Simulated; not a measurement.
# CH₆O₃SZr: one molecule under many settings

Aim: run CH₆O₃SZr under a spread of inputs, and see what each costs and gives.

Computed with an electronic-structure code, Gaussian basis. Level: the settings change from run to run.

## 1. The geometry

The geometry comes from an earlier relaxation with PBE0-D4 in a triple-zeta def2 set; it is a stationary point, not always the lowest conformer. Zr takes a core potential in def2 sets; no spin-orbit term is included.

SMILES `C[S][Zr]([OH])([OH])[OH]`, 12 atoms, charge 0, spin multiplicity 1.

Atoms are counted from 1 here; the program's logs count them from 0.

Bond lengths: C1–S2 1.826 Å, C1–H7 1.093 Å, C1–H8 1.090 Å, C1–H9 1.089 Å, S2–Zr3 2.455 Å, Zr3–O4 1.917 Å, Zr3–O5 1.928 Å, Zr3–O6 1.921 Å, O4–H10 0.953 Å, O5–H11 0.952 Å, O6–H12 0.952 Å. Angles: S2–C1–H7 112.6°, S2–C1–H8 108.1°, S2–C1–H9 110.2°, H7–C1–H8 107.5°, H7–C1–H9 109.2°, H8–C1–H9 109.3°, C1–S2–Zr3 95.3°, S2–Zr3–O4 106.2°, S2–Zr3–O5 107.5°, S2–Zr3–O6 108.4°, O4–Zr3–O5 112.7°, O4–Zr3–O6 112.9°, O5–Zr3–O6 108.9°, Zr3–O4–H10 161.8°, Zr3–O5–H11 157.5°, Zr3–O6–H12 166.5°.

## 2. wB97/x2c-TZVPPall

File in.yaml:

```yaml
crystal:
  periodic: [false, false, false]
  atoms:
    - {symbol: C, position_ang: [-0.616753, -1.272346, 1.707121]}
    - {symbol: S, position_ang: [1.012258, -1.317405, 0.883342]}
    - {symbol: Zr, position_ang: [0.495336, 0.452860, -0.737771]}
    - {symbol: O, position_ang: [2.059278, 0.655587, -1.827047]}
    - {symbol: O, position_ang: [-1.044457, -0.117940, -1.747589]}
    - {symbol: O, position_ang: [0.048284, 2.050904, 0.230893]}
    - {symbol: H, position_ang: [-1.412022, -0.919959, 1.045050]}
    - {symbol: H, position_ang: [-0.869960, -2.287676, 2.012425]}
    - {symbol: H, position_ang: [-0.574660, -0.632120, 2.587619]}
    - {symbol: H, position_ang: [2.804357, 1.041874, -2.277978]}
    - {symbol: H, position_ang: [-1.530749, -0.470069, -2.486957]}
    - {symbol: H, position_ang: [-0.370911, 2.816301, 0.610870]}
basis:
  gaussian: {orbitals: x2c-TZVPPall}
hamiltonian: {xc: {name: wB97}}
output: {forces: true}
```

Run with:

```bash
> dft run in.yaml --threads 4 --pin off --events-out ev --progress --plain --max-ram 11315MiB
```

The program printed, cut to the lines that bear on the results:

```text
Functional definition: wB97
  name "wB97"
  cite "Chai & Head-Gordon, J. Chem. Phys. 128, 084106 (2008) doi:10.1063/1.2834918"
  cite "Becke, J. Chem. Phys. 107, 8554 (1997) doi:10.1063/1.475007"
[...]
  # The coefficients of nought are those of the uniform gas.
[...]
      + integral(e_c_pw_opposite_spin*poly(b97_u_opposite, 1, cos1, cos2, cos3, cos4))
1818 factors; their error is unknown
522 factors; integrals over basis functions are off by at most 3.1e-5 eV
[...]
mean field -116080.75434415 eV, -4265.8890397863 hartree, gradient 4.1e-5 eV, S^2 0.000000; 0 other end points of the search recorded, 0 dependent functions left out
[...]
reference -116080.75432364 eV, -4265.8890390324 hartree; 46, 46 occupied and 283, 283 virtual orbitals, 1818 factors
Total energy: -116080.75432364 eV, -4265.8890390324 hartree
Relativity: scalar
Atom 0 at    -0.616753    -1.272346     1.707121 Å, force     0.142744    -0.026629    -0.049180 eV/Å
Atom 1 at     1.012258    -1.317405     0.883342 Å, force    -0.090134     0.013815     0.040602 eV/Å
Atom 2 at     0.495336     0.452860    -0.737771 Å, force     0.042350    -0.241544     0.215726 eV/Å
Atom 3 at     2.059278     0.655587    -1.827047 Å, force     0.204561     0.111760    -0.162193 eV/Å
Atom 4 at    -1.044457    -0.117940    -1.747589 Å, force    -0.169822    -0.068054    -0.202119 eV/Å
Atom 5 at     0.048284     2.050904     0.230893 Å, force    -0.103643     0.251954     0.110785 eV/Å
Atom 6 at    -1.412022    -0.919959     1.045050 Å, force    -0.016327     0.009155    -0.000910 eV/Å
Atom 7 at    -0.869960    -2.287676     2.012425 Å, force    -0.010547     0.031161    -0.000219 eV/Å
Atom 8 at    -0.574660    -0.632120     2.587619 Å, force    -0.013465    -0.009169    -0.010759 eV/Å
Atom 9 at     2.804357     1.041874    -2.277978 Å, force    -0.037206    -0.052112     0.021200 eV/Å
Atom 10 at    -1.530749    -0.470069    -2.486957 Å, force     0.008295     0.022654     0.055865 eV/Å
Atom 11 at    -0.370911     2.816301     0.610870 Å, force     0.043195    -0.042990    -0.018798 eV/Å
Dipole moment:    -0.312130     0.468331    -0.330428 e Å
```

Wall time 19 s (4 threads of Arm Neoverse V1, shared host); peak memory 0.99 GiB.

Largest force 0.327 eV/Å, dipole 3.13 D.

## 3. SVWN5/ANO-RCC-VTZP

Options: charge +1, multiplicity 2.

Changes to in.yaml since step 2:

```diff
@@ -16,4 +16,6 @@
 basis:
-  gaussian: {orbitals: x2c-TZVPPall}
-hamiltonian: {xc: {name: wB97}}
+  gaussian: {orbitals: ANO-RCC-VTZP}
+total_charge: 1
+magnetization: {spin_polarized: true, initial_magnetization: 1}
+hamiltonian: {xc: {name: SVWN5}}
 output: {forces: true}
```

Same command.

The program printed, cut to the lines that bear on the results:

```text
Functional definition: SVWN5
  name "SVWN5"
  cite "Dirac, Proc. Camb. Phil. Soc. 26, 376 (1930) doi:10.1017/S0305004100016108"
  cite "Slater, Phys. Rev. 81, 385 (1951) doi:10.1103/PhysRev.81.385"
  cite "Vosko, Wilk & Nusair, Can. J. Phys. 58, 1200 (1980) doi:10.1139/p80-159"
[...]
2110 factors; their error is unknown
[...]
mean field -115852.08545983 eV, -4257.4856132847 hartree, gradient 2.0e-5 eV, S^2 0.752045; 8 other end points of the search recorded, 0 dependent functions left out
[...]
reference -115852.08555193 eV, -4257.4856166694 hartree; 46, 45 occupied and 260, 261 virtual orbitals, 2110 factors
Total energy: -115852.08555193 eV, -4257.4856166694 hartree
Relativity: scalar
Atom 0 at    -0.616753    -1.272346     1.707121 Å, force     0.570146    -0.294900    -0.963658 eV/Å
Atom 1 at     1.012258    -1.317405     0.883342 Å, force    -0.598017    -0.813440     1.374541 eV/Å
Atom 2 at     0.495336     0.452860    -0.737771 Å, force    -0.305640     2.135569    -2.107493 eV/Å
Atom 3 at     2.059278     0.655587    -1.827047 Å, force    -1.658372    -0.629138     1.291841 eV/Å
Atom 4 at    -1.044457    -0.117940    -1.747589 Å, force     1.297603     0.233519     1.450479 eV/Å
Atom 5 at     0.048284     2.050904     0.230893 Å, force     0.686791    -1.803334    -0.529462 eV/Å
Atom 6 at    -1.412022    -0.919959     1.045050 Å, force    -0.129438     0.286534    -0.246391 eV/Å
Atom 7 at    -0.869960    -2.287676     2.012425 Å, force     0.113089    -0.366561     0.257803 eV/Å
Atom 8 at    -0.574660    -0.632120     2.587619 Å, force     0.231832     0.291217     0.446483 eV/Å
Atom 9 at     2.804357     1.041874    -2.277978 Å, force     0.696482     0.373029    -0.471796 eV/Å
Atom 10 at    -1.530749    -0.470069    -2.486957 Å, force    -0.507887    -0.248907    -0.798384 eV/Å
Atom 11 at    -0.370911     2.816301     0.610870 Å, force    -0.396589     0.836411     0.296037 eV/Å
Dipole moment:    -0.287171    -0.241742     0.430106 e Å
```

Run time: 28 s. Hardware: 4 threads of Arm Neoverse V1, shared host; peak memory 1.3 GiB.

Largest force 3.016 eV/Å, ⟨S²⟩ 0.752.

## 4. RPBE/x2c-TZVPPall

Set apart from the defaults: a point charge of 0.50 e beside it, D4 dispersion.

Changes to in.yaml since step 3:

```diff
@@ -16,6 +16,4 @@
 basis:
-  gaussian: {orbitals: ANO-RCC-VTZP}
-total_charge: 1
-magnetization: {spin_polarized: true, initial_magnetization: 1}
-hamiltonian: {xc: {name: SVWN5}}
+  gaussian: {orbitals: x2c-TZVPPall, point_charges: [{charge: 0.50, position_ang: [6.900, -0.916, 0.899]}]}
+hamiltonian: {xc: {name: RPBE}, dispersion: d4}
 output: {forces: true}
```

Same command.

The program printed, cut to the lines that bear on the results:

```text
Functional definition: RPBE
  name "RPBE"
  cite "Hammer, Hansen & Nørskov, Phys. Rev. B 59, 7413 (1999) doi:10.1103/PhysRevB.59.7413"
  cite "Perdew, Burke & Ernzerhof, Phys. Rev. Lett. 77, 3865 (1996) doi:10.1103/PhysRevLett.77.3865"
[...]
1818 factors; their error is unknown
[...]
mean field -116070.32770653 eV, -4265.5058679211 hartree, gradient 5.2e-5 eV, S^2 0.000000; 0 other end points of the search recorded, 0 dependent functions left out
[...]
reference -116070.32778573 eV, -4265.5058708318 hartree; 46, 46 occupied and 283, 283 virtual orbitals, 1818 factors
Total energy: -116071.20799124 eV, -4265.5382177874 hartree
Relativity: scalar
Atom 0 at    -0.616753    -1.272346     1.707121 Å, force    -0.170641     0.004590     0.101170 eV/Å
Atom 1 at     1.012258    -1.317405     0.883342 Å, force     0.467192    -0.176478    -0.051710 eV/Å
Atom 2 at     0.495336     0.452860    -0.737771 Å, force    -0.279711    -0.047929     0.075220 eV/Å
Atom 3 at     2.059278     0.655587    -1.827047 Å, force     0.239401    -0.210617    -0.044893 eV/Å
Atom 4 at    -1.044457    -0.117940    -1.747589 Å, force    -0.030937     0.046231     0.237936 eV/Å
Atom 5 at     0.048284     2.050904     0.230893 Å, force     0.193823    -0.063807     0.057614 eV/Å
Atom 6 at    -1.412022    -0.919959     1.045050 Å, force    -0.135511     0.073680    -0.138191 eV/Å
Atom 7 at    -0.869960    -2.287676     2.012425 Å, force    -0.056517    -0.221069     0.066571 eV/Å
Atom 8 at    -0.574660    -0.632120     2.587619 Å, force     0.003746     0.144160     0.182774 eV/Å
Atom 9 at     2.804357     1.041874    -2.277978 Å, force     0.298206     0.245611    -0.268025 eV/Å
Atom 10 at    -1.530749    -0.470069    -2.486957 Å, force    -0.244660    -0.171450    -0.400678 eV/Å
Atom 11 at    -0.370911     2.816301     0.610870 Å, force    -0.250012     0.389286     0.171430 eV/Å
Dipole moment:    -0.416760     0.439310    -0.307772 e Å
```

Wall time 7 s (4 threads of Arm Neoverse V1, shared host); peak memory 0.62 GiB.

Largest force 0.502 eV/Å, dipole 3.26 D.

## 5. CAM-B3LYP/def2-mTZVP

Set apart from the defaults: D4 dispersion, high accuracy.

Changes to in.yaml since step 4:

```diff
@@ -16,4 +16,4 @@
 basis:
-  gaussian: {orbitals: x2c-TZVPPall, point_charges: [{charge: 0.50, position_ang: [6.900, -0.916, 0.899]}]}
-hamiltonian: {xc: {name: RPBE}, dispersion: d4}
-output: {forces: true}
+  gaussian: {orbitals: def2-mTZVP}
+hamiltonian: {xc: {name: CAM-B3LYP}, dispersion: d4}
+accuracy: high
```

Launched as before.

The program printed, cut to the lines that bear on the results:

```text
Functional definition: CAM-B3LYP
  name "CAM-B3LYP"
  cite "Yanai, Tew & Handy, Chem. Phys. Lett. 393, 51 (2004) doi:10.1016/j.cplett.2004.06.011"
  cite "Iikura, Tsuneda, Yanai & Hirao, J. Chem. Phys. 115, 3540 (2001) doi:10.1063/1.1383587"
  cite "Becke, Phys. Rev. A 38, 3098 (1988) doi:10.1103/PhysRevA.38.3098"
  cite "Lee, Yang & Parr, Phys. Rev. B 37, 785 (1988) doi:10.1103/PhysRevB.37.785"
  cite "Vosko, Wilk & Nusair, Can. J. Phys. 58, 1200 (1980) doi:10.1139/p80-159"
[...]
  # Exact exchange under (alpha + beta erf(omega r))/r, Becke's under what is left of 1/r.
[...]
3288 factors; integrals over basis functions are off by at most 2.5e-8 eV
739 factors; integrals over basis functions are off by at most 2.0e-9 eV
[...]
mean field -19397.35308176 eV, -712.8395777564 hartree, gradient 4.1e-8 eV, S^2 0.000000; 0 other end points of the search recorded, 0 dependent functions left out
reference -19397.35310937 eV, -712.8395787713 hartree; 32, 32 occupied and 132, 132 virtual orbitals, 3288 factors
Total energy: -19397.61818740 eV, -712.8493202092 hartree
```

Run time: 11 s. Hardware: 4 threads of Arm Neoverse V1, shared host; peak memory 1.1 GiB.

## 6. B3LYP/def2-mTZVP

Set apart from the defaults: multiplicity 3, D3(BJ) dispersion.

Changes to in.yaml since step 5:

```diff
@@ -17,3 +17,4 @@
   gaussian: {orbitals: def2-mTZVP}
-hamiltonian: {xc: {name: CAM-B3LYP}, dispersion: d4}
-accuracy: high
+magnetization: {spin_polarized: true, initial_magnetization: 2}
+hamiltonian: {xc: {name: B3LYP}, dispersion: d3bj}
+output: {forces: true}
```

Same command.

The program printed, cut to the lines that bear on the results:

```text
Functional definition: B3LYP
  name "B3LYP"
  cite "Stephens, Devlin, Chabalowski & Frisch, J. Phys. Chem. 98, 11623 (1994) doi:10.1021/j100096a001"
  cite "Becke, Phys. Rev. A 38, 3098 (1988) doi:10.1103/PhysRevA.38.3098"
  cite "Lee, Yang & Parr, Phys. Rev. B 37, 785 (1988) doi:10.1103/PhysRevB.37.785"
  cite "Vosko, Wilk & Nusair, Can. J. Phys. 58, 1200 (1980) doi:10.1139/p80-159"
[...]
1606 factors; integrals over basis functions are off by at most 1.0e-3 eV
[...]
mean field -19397.38501792 eV, -712.8407513888 hartree, gradient 1.7e-6 eV, S^2 2.003675; 7 other end points of the search recorded, 0 dependent functions left out
[...]
reference -19397.38539708 eV, -712.8407653227 hartree; 33, 31 occupied and 131, 133 virtual orbitals, 1606 factors
Total energy: -19397.90494035 eV, -712.8598581858 hartree
[...]
Atom 2 at     0.495336     0.452860    -0.737771 Å, force    -0.660254     0.504597    -0.227043 eV/Å
Atom 3 at     2.059278     0.655587    -1.827047 Å, force     1.549174     0.175076    -1.234427 eV/Å
Atom 4 at    -1.044457    -0.117940    -1.747589 Å, force    -0.709258    -0.416909    -0.245719 eV/Å
Atom 5 at     0.048284     2.050904     0.230893 Å, force     0.180441     0.672812     0.709881 eV/Å
Atom 6 at    -1.412022    -0.919959     1.045050 Å, force     0.198412     0.184035    -0.043002 eV/Å
Atom 7 at    -0.869960    -2.287676     2.012425 Å, force    -0.114134    -0.173553     0.377266 eV/Å
Atom 8 at    -0.574660    -0.632120     2.587619 Å, force     0.126284     0.118442     0.182382 eV/Å
Atom 9 at     2.804357     1.041874    -2.277978 Å, force     0.216673     0.138777    -0.129024 eV/Å
Atom 10 at    -1.530749    -0.470069    -2.486957 Å, force    -0.134225    -0.199137    -0.411567 eV/Å
Atom 11 at    -0.370911     2.816301     0.610870 Å, force    -0.179679     0.332221     0.111989 eV/Å
Dipole moment:    -0.222762     0.009154     0.126505 e Å
```

It took 17 s on 4 threads of Arm Neoverse V1, shared host; peak memory 0.65 GiB.

Largest force 1.989 eV/Å, dipole 1.23 D, ⟨S²⟩ 2.004.

(Continued in part 2 of 2.)
